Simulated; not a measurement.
# MgCd3: single points about a listed cell

A set of self-consistent runs on MgCd3 under further strains and shifts, distortions that keep the symmetry, other functionals, to map its energy surface near the listed cell.

Program: an electronic-structure code. Level of theory: DFT PBEsol, scalar-relativistic, plane waves, PAW. These are calculated values, not measurements.

## Step 1: The structure to begin with

The structure is hexagonal, space group P-6m2 (No. 187). Conventional cell: a = 3.135 Å, b = 3.135 Å, c = 10.038 Å, α = 90.00°, β = 90.00°, γ = 120.00°. Mg (site symmetry -6m2) is surrounded by 6 Cd at 3.08 Å and 6 Mg at 3.13 Å. Around Cd (site symmetry -6m2) lie 12 Cd at 3.11 to 3.13 Å. Around Cd (site symmetry 3m) lie 3 Mg at 3.08 Å and 9 Cd at 3.11 to 3.13 Å.

As a file:

```cif
data_structure
_symmetry_space_group_name_H-M 'P 1'
_symmetry_Int_Tables_number 1
_cell_length_a 3.1346
_cell_length_b 3.1346
_cell_length_c 10.0384
_cell_angle_alpha 90.000
_cell_angle_beta 90.000
_cell_angle_gamma 120.000
_cell_volume 85.42
loop_
_atom_site_label
_atom_site_type_symbol
_atom_site_fract_x
_atom_site_fract_y
_atom_site_fract_z
_atom_site_occupancy
Mg1 Mg 0.00000 0.00000 0.50000 1
Cd1 Cd 0.00000 0.00000 0.00000 1
Cd2 Cd 0.66667 0.33333 0.74779 1
Cd3 Cd 0.66667 0.33333 0.25221 1
```

The structure comes from the Materials Project (structure only).

## Step 2: A distortion that keeps the symmetry

What differs from the listed cell: strain xx, yy, zz, yz, xz, xy = +0.0, +0.0, -3.0, +0.0, +0.0, +0.0 %; atoms moved by 0.10 Å root mean square, at most 0.14 Å.

input.yaml

```yaml
crystal:
  lattice:
    - [3.1355516704, 0.0, 0.0]
    - [-1.5677758352, 2.7154674015, 0.0]
    - [0.0, 0.0, 9.7403690831]
  atoms:
    - { symbol: Mg, position: [0.0, 0.0, 0.5] }
    - { symbol: Cd, position: [0.0, 0.0, 0.0] }
    - { symbol: Cd, position: [0.66666667, 0.33333333, 0.7618744843] }
    - { symbol: Cd, position: [0.66666667, 0.33333333, 0.2381255157] }
basis:
  ecutwfc: 420
kpoints:
  mp_grid: { grid: [15, 15, 4] }
hamiltonian:
  xc: pbesol
scf:
  occupations: { method: gaussian, width: 0.1 }
output:
  forces: true
  stress: true
  eigenvalues: true
```

On the command line:

```bash
> dft run input.yaml --threads 1 --pin off --max-ram 1331MiB --backend cpu --events-out ev --progress --plain --runs-dir out
```

What it wrote (excerpt; [...] marks lines left out):

```text
Warning: RAYON_NUM_THREADS=1 ignored (pool sized by the plan → 1); use --threads N
[...]
Pseudopotentials: kind: paw
Pseudopotential: Mg, paw, valence charge 10, recommended cutoff 420 eV (normal), Mg.paw
Pseudopotential: Cd, paw, valence charge 20, recommended cutoff 420 eV (normal), Cd.paw
Functional definition: PBEsol
[...]
Crystal: 4 atoms, lattice volume = 82.934 Å³
Basis set: ecut = 420 eV, 1605 PW (Γ), exchange–correlation on 48×48×144 points (8 copies of the dense FFT grid, shifted against one another)
Bands: 42, of which v1, the nominal top of the filled ones, is band 35 counted from 1 (34 counted from 0)
Symmetry: 12 space group operations
Space group: P-6m2 (ITA 187), of the structure as read, at distance tolerance 4.4e-5 Å
k-points: 81 of 900 (time reversal used)
[...]
SCF iter   1: F=—  HF=-26464.305956 eV  |F-HF|=—  |Δ(HF+E_count)|=         —  Δρ=5.37e-3  dr2=2.09e-2  ethr=1.77e-3  ⟨swp⟩=6.6  Hψ=12301  notcnv=0  defer=17
[...]
SCF iter   8: F=-26464.299192 eV  HF=-26464.299192 eV  |F-HF|=4.04e-9  |Δ(HF+E_count)|=   3.00e-8  Δρ=1.95e-6  dr2=4.71e-9  ethr=1.43e-10  ⟨swp⟩=8.5  Hψ=13277  notcnv=0
[...]
SCF converged after 8 iterations
Free energy (F): -26464.299192 eV
[...]
E sigma→0 (E₀):  -26464.296487 eV
Entropy (-TS):   -0.005411 eV (-1.353 meV/atom)
Fermi energy:    13.118393 eV
[...]
--- Forces (eV/Å), atoms counted from 1 ---
  atom   1  Mg    -0.00000000     0.00000000     0.00000000
  atom   2  Cd    -0.00000000     0.00000000     0.00000000
  atom   3  Cd     0.00000000    -0.00000000    -0.52523867
  atom   4  Cd     0.00000000    -0.00000000     0.52523867
[...]
--- Stress (GPa, compression-positive) ---
        1.258666       0.000000       0.000000
       -0.000000       1.258666       0.000000
        0.000000       0.000000       0.639267
  P = ⅓ Tr σ = 1.0522 GPa (10.522 kbar)
--- Band table (eV; the first three rows and the last of 81) ---
[...]
```

It took 36 s on 1 thread of an x86-64 CPU, shared host; peak memory 0.48 GiB.

## Step 3: Another functional, on a distorted cell: r2SCAN

Against the listed cell: strain xx, yy, zz, yz, xz, xy = +1.8, +1.8, +1.8, +0.0, +0.0, +0.0 %.

input.yaml

```yaml
crystal:
  lattice:
    - [3.1923816049, 0.0, 0.0]
    - [-1.5961908024, 2.7646835685, 0.0]
    - [0.0, 0.0, 10.2235177304]
  atoms:
    - { symbol: Mg, position: [0.0, 0.0, 0.5] }
    - { symbol: Cd, position: [0.0, 0.0, 0.0] }
    - { symbol: Cd, position: [0.66666667, 0.33333333, 0.74778646] }
    - { symbol: Cd, position: [0.66666667, 0.33333333, 0.25221354] }
basis:
  ecutwfc: 500
kpoints:
  mp_grid: { grid: [15, 15, 4] }
hamiltonian:
  xc: r2scan
scf:
  occupations: { method: gaussian, width: 0.1 }
output:
  forces: true
  stress: true
  eigenvalues: true
```

On the command line:

```bash
> dft run input.yaml --threads 1 --pin off --max-ram 1331MiB --backend cpu --events-out ev --progress --plain --runs-dir out
```

What it wrote (excerpt; [...] marks lines left out):

```text
Warning: RAYON_NUM_THREADS=1 ignored (pool sized by the plan → 1); use --threads N
[...]
[... 1 set-up line as earlier in the session ...]
Pseudopotential: Mg, paw, valence charge 10, recommended cutoff 500 eV (meta_gga), Mg.paw
Pseudopotential: Cd, paw, valence charge 20, recommended cutoff 500 eV (meta_gga), Cd.paw
Functional definition: r2SCAN
[...]
Crystal: 4 atoms, lattice volume = 90.232 Å³
Basis set: ecut = 500 eV, 2287 PW (Γ), exchange–correlation on 96×96×300 points (64 copies of the dense FFT grid, shifted against one another)
Bands: 42, of which v1, the nominal top of the filled ones, is band 35 counted from 1 (34 counted from 0)
[... 1 set-up line as earlier in the session ...]
Space group: P-6m2 (ITA 187), of the structure as read, at distance tolerance 4.5e-5 Å
k-points: 81 of 900 (time reversal used)
[...]
SCF iter   1: F=—  HF=-26730.973731 eV  |F-HF|=—  |Δ(HF+E_count)|=         —  Δρ=6.54e-3  dr2=3.73e-2  dr2_τ=1.85e-2  ethr=1.77e-3  ⟨swp⟩=6.5  Hψ=12264  notcnv=0  defer=16
[...]
SCF iter   8: F=-26730.983749 eV  HF=-26730.983749 eV  |F-HF|=1.24e-8  |Δ(HF+E_count)|=   2.27e-7  Δρ=4.04e-6  dr2=3.96e-8  dr2_τ=1.03e-9  ethr=1.43e-10  ⟨swp⟩=9.4  Hψ=15356  notcnv=0
[...]
SCF converged after 8 iterations
Free energy (F): -26730.983749 eV
[...]
E sigma→0 (E₀):  -26730.980590 eV
Entropy (-TS):   -0.006317 eV (-1.579 meV/atom)
Fermi energy:    11.862632 eV
[...]
--- Forces (eV/Å), atoms counted from 1 ---
  atom   1  Mg     0.00000000     0.00000000     0.00000000
  atom   2  Cd     0.00000000     0.00000000     0.00000000
  atom   3  Cd     0.00000000    -0.00000000    -0.00729074
  atom   4  Cd     0.00000000    -0.00000000     0.00729074
[...]
--- Stress (GPa, compression-positive) ---
       -1.723351       0.000000       0.000000
        0.000000      -1.723351       0.000000
        0.000000       0.000000      -3.509331
  P = ⅓ Tr σ = -2.3187 GPa (-23.187 kbar)
--- Band table (eV; the first three rows and the last of 81) ---
[...]
```

It took 84 s on 1 thread of an x86-64 CPU, shared host; peak memory 0.65 GiB.

## Step 4: A distortion that keeps the symmetry

Against the listed cell: strain xx, yy, zz, yz, xz, xy = +2.3, +2.3, +5.3, +0.0, +0.0, +0.0 %; atoms moved by 0.10 Å root mean square, at most 0.14 Å.

input.yaml

```yaml
crystal:
  lattice:
    - [3.2069887475, 0.0, 0.0]
    - [-1.6034943737, 2.777333725, 0.0]
    - [0.0, 0.0, 10.5714490023]
  atoms:
    - { symbol: Mg, position: [0.0, 0.0, 0.5] }
    - { symbol: Cd, position: [0.0, 0.0, 0.0] }
    - { symbol: Cd, position: [0.66666667, 0.33333333, 0.7618744843] }
    - { symbol: Cd, position: [0.66666667, 0.33333333, 0.2381255157] }
basis:
  ecutwfc: 420
kpoints:
  mp_grid: { grid: [15, 15, 4] }
hamiltonian:
  xc: pbesol
scf:
  occupations: { method: gaussian, width: 0.1 }
output:
  forces: true
  stress: true
  eigenvalues: true
```

On the command line:

```bash
> dft run input.yaml --threads 1 --pin off --max-ram 1331MiB --backend cpu --events-out ev --progress --plain --runs-dir out
```

What it wrote (excerpt; [...] marks lines left out):

```text
Warning: RAYON_NUM_THREADS=1 ignored (pool sized by the plan → 1); use --threads N
[...]
[... 4 set-up lines as earlier in the session ...]
[...]
Crystal: 4 atoms, lattice volume = 94.159 Å³
Basis set: ecut = 420 eV, 1871 PW (Γ), exchange–correlation on 48×48×144 points (8 copies of the dense FFT grid, shifted against one another)
Bands: 42, of which v1, the nominal top of the filled ones, is band 35 counted from 1 (34 counted from 0)
[... 2 set-up lines as earlier in the session ...]
k-points: 81 of 900 (time reversal used)
[...]
SCF iter   1: F=—  HF=-26464.133208 eV  |F-HF|=—  |Δ(HF+E_count)|=         —  Δρ=4.88e-3  dr2=2.65e-2  ethr=1.77e-3  ⟨swp⟩=6.4  Hψ=12199  notcnv=0  defer=19
[...]
SCF iter   7: F=-26464.125544 eV  HF=-26464.125544 eV  |F-HF|=5.98e-8  |Δ(HF+E_count)|=   1.10e-7  Δρ=6.61e-6  dr2=8.66e-8  ethr=1.43e-10  ⟨swp⟩=7.3  Hψ=15586  notcnv=0
[...]
SCF converged after 7 iterations
Free energy (F): -26464.125544 eV
[...]
E sigma→0 (E₀):  -26464.121940 eV
Entropy (-TS):   -0.007209 eV (-1.802 meV/atom)
Fermi energy:    11.102273 eV
[...]
--- Forces (eV/Å), atoms counted from 1 ---
  atom   1  Mg     0.00000000     0.00000000     0.00000000
  atom   2  Cd     0.00000000     0.00000000     0.00000000
  atom   3  Cd    -0.00000000    -0.00000000    -0.20593039
  atom   4  Cd    -0.00000000    -0.00000000     0.20593039
[...]
--- Stress (GPa, compression-positive) ---
       -3.766463      -0.000000       0.000000
       -0.000000      -3.766463       0.000000
        0.000000       0.000000      -5.156760
  P = ⅓ Tr σ = -4.2299 GPa (-42.299 kbar)
--- Band table (eV; the first three rows and the last of 81) ---
[...]
```

Run time: 37 s. Hardware: 1 thread of an x86-64 CPU, shared host; peak memory 0.5 GiB.

## Step 5: A change within the space group

The change: strain xx, yy, zz, yz, xz, xy = +0.7, +0.7, +3.7, +0.0, +0.0, +0.0 %; atoms moved by 0.15 Å root mean square, at most 0.21 Å.

input.yaml

```yaml
crystal:
  lattice:
    - [3.1558950943, 0.0, 0.0]
    - [-1.5779475471, 2.7330853234, 0.0]
    - [0.0, 0.0, 10.4078229281]
  atoms:
    - { symbol: Mg, position: [0.0, 0.0, 0.5] }
    - { symbol: Cd, position: [0.0, 0.0, 0.0] }
    - { symbol: Cd, position: [0.66666667, 0.33333333, 0.7266544236] }
    - { symbol: Cd, position: [0.66666667, 0.33333333, 0.2733455764] }
basis:
  ecutwfc: 420
kpoints:
  mp_grid: { grid: [15, 15, 4] }
hamiltonian:
  xc: pbesol
scf:
  occupations: { method: gaussian, width: 0.1 }
output:
  forces: true
  stress: true
  eigenvalues: true
```

On the command line:

```bash
> dft run input.yaml --threads 1 --pin off --max-ram 1331MiB --backend cpu --events-out ev --progress --plain --runs-dir out
```

What it wrote (excerpt; [...] marks lines left out):

```text
Warning: RAYON_NUM_THREADS=1 ignored (pool sized by the plan → 1); use --threads N
[...]
[... 4 set-up lines as earlier in the session ...]
[...]
Crystal: 4 atoms, lattice volume = 89.771 Å³
Basis set: ecut = 420 eV, 1751 PW (Γ), exchange–correlation on 48×48×144 points (8 copies of the dense FFT grid, shifted against one another)
Bands: 42, of which v1, the nominal top of the filled ones, is band 35 counted from 1 (34 counted from 0)
[... 2 set-up lines as earlier in the session ...]
k-points: 81 of 900 (time reversal used)
[...]
SCF iter   1: F=—  HF=-26464.171040 eV  |F-HF|=—  |Δ(HF+E_count)|=         —  Δρ=5.35e-3  dr2=5.11e-2  ethr=1.77e-3  ⟨swp⟩=6.7  Hψ=12454  notcnv=0  defer=17
[...]
SCF iter   7: F=-26464.161188 eV  HF=-26464.161188 eV  |F-HF|=3.74e-8  |Δ(HF+E_count)|=   8.22e-8  Δρ=7.07e-6  dr2=7.62e-8  ethr=1.43e-10  ⟨swp⟩=8.9  Hψ=14665  notcnv=0
[...]
SCF converged after 7 iterations
Free energy (F): -26464.161188 eV
[...]
E sigma→0 (E₀):  -26464.158219 eV
Entropy (-TS):   -0.005938 eV (-1.485 meV/atom)
Fermi energy:    11.754750 eV
[...]
--- Forces (eV/Å), atoms counted from 1 ---
  atom   1  Mg     0.00000000     0.00000000     0.00000000
  atom   2  Cd     0.00000000     0.00000000     0.00000000
  atom   3  Cd    -0.00000000    -0.00000000     0.46507932
  atom   4  Cd    -0.00000000    -0.00000000    -0.46507932
[...]
--- Stress (GPa, compression-positive) ---
       -2.359314       0.000000      -0.000000
        0.000000      -2.359314       0.000000
       -0.000000       0.000000      -2.565375
  P = ⅓ Tr σ = -2.4280 GPa (-24.280 kbar)
--- Band table (eV; the first three rows and the last of 81) ---
[...]
```

Run time: 33 s. Hardware: 1 thread of an x86-64 CPU, shared host; peak memory 0.49 GiB.

## Step 6: A distortion of lower symmetry

Against the listed cell: strain xx, yy, zz, yz, xz, xy = -1.6, -4.2, -0.8, +0.0, +0.0, +0.0 %; atoms moved by 0.10 Å root mean square, at most 0.13 Å.

input.yaml

```yaml
crystal:
  lattice:
    - [3.0858372324, 0.0, 0.0]
    - [-1.5429186162, 2.6015074076, 0.0]
    - [0.0, 0.0, 9.9602102503]
  atoms:
    - { symbol: Mg, position: [-0.0115414661, -0.0230829321, 0.5] }
    - { symbol: Cd, position: [-0.0237962772, -0.0475925544, 0.0] }
    - { symbol: Cd, position: [0.6843355416, 0.3686710733, 0.7499885239] }
    - { symbol: Cd, position: [0.6843355416, 0.3686710733, 0.2500114761] }
basis:
  ecutwfc: 420
kpoints:
  mp_grid: { grid: [15, 15, 4] }
hamiltonian:
  xc: pbesol
scf:
  occupations: { method: gaussian, width: 0.1 }
output:
  forces: true
  stress: true
  eigenvalues: true
```

On the command line:

```bash
> dft run input.yaml --threads 1 --pin off --max-ram 1331MiB --backend cpu --events-out ev --progress --plain --runs-dir out
```

What it wrote (excerpt; [...] marks lines left out):

```text
Warning: RAYON_NUM_THREADS=1 ignored (pool sized by the plan → 1); use --threads N
[...]
[... 4 set-up lines as earlier in the session ...]
[...]
Crystal: 4 atoms, lattice volume = 79.959 Å³
Basis set: ecut = 420 eV, 1549 PW (Γ), exchange–correlation on 48×48×144 points (8 copies of the dense FFT grid, shifted against one another)
Bands: 42, of which v1, the nominal top of the filled ones, is band 35 counted from 1 (34 counted from 0)
Symmetry: 4 space group operations
Space group: Amm2 (ITA 38), of the structure as read, at distance tolerance 4.3e-5 Å
k-points: 192 of 900 (time reversal used)
[...]
SCF iter   1: F=—  HF=-26464.280387 eV  |F-HF|=—  |Δ(HF+E_count)|=         —  Δρ=5.67e-3  dr2=2.23e-2  ethr=1.77e-3  ⟨swp⟩=6.5  Hψ=28932  notcnv=0  defer=36
[...]
SCF iter   7: F=-26464.273204 eV  HF=-26464.273204 eV  |F-HF|=1.96e-8  |Δ(HF+E_count)|=   9.40e-8  Δρ=4.78e-6  dr2=3.32e-8  ethr=1.43e-10  ⟨swp⟩=8.4  Hψ=31654  notcnv=0
[...]
SCF converged after 7 iterations
Free energy (F): -26464.273204 eV
[...]
E sigma→0 (E₀):  -26464.269943 eV
Entropy (-TS):   -0.006523 eV (-1.631 meV/atom)
Fermi energy:    13.770271 eV
[...]
--- Forces (eV/Å), atoms counted from 1 ---
  atom   1  Mg     0.00000000     0.15459159    -0.00000000
  atom   2  Cd    -0.00000000     0.17691508    -0.00000000
  atom   3  Cd     0.00000000    -0.16575729    -0.12729618
  atom   4  Cd     0.00000000    -0.16575729     0.12729618
[...]
--- Stress (GPa, compression-positive) ---
        3.253534      -0.000000      -0.000000
       -0.000000       4.224655      -0.000000
       -0.000000      -0.000000       1.081853
  P = ⅓ Tr σ = 2.8533 GPa (28.533 kbar)
--- Band table (eV; the first three rows and the last of 192) ---
[...]
```

It took 73 s on 1 thread of an x86-64 CPU, shared host; peak memory 0.67 GiB.

Sizes of the forces (eV/Å): Mg1 0.15, Cd2 0.18, Cd3 0.21, Cd4 0.21.

## Step 7: Results

```
step                                             case  energy (meV/atom)  pressure (GPa)  largest force (eV/Å)  gap on the mesh (eV)
   2             a distortion that keeps the symmetry               +0.0             1.1                  0.53                  0.00
   3  another functional, on a distorted cell: r2SCAN                n/a            -2.3                  0.01                  0.00
   4             a distortion that keeps the symmetry              +43.6            -4.2                  0.21                  0.00
   5                  a change within the space group              +34.6            -2.4                  0.47                  0.00
   6                   a distortion of lower symmetry               +6.6             2.9                  0.21                  0.00
```

Energies are counted from step 2, with the smearing taken to zero. Other atoms or functionals have another zero of energy (n/a). A gap of 0.00 means none on the mesh at this level.

In words: Among the distorted cells of the listed formula and level the largest force, 0.53 eV/Å, comes in step 2, shared by 2 atoms. The pressure is 2.9 GPa in the smallest cell and -4.2 GPa in the largest; between them shape and moved atoms count too. The distorted cells of the listed formula and level show no gap on the mesh.
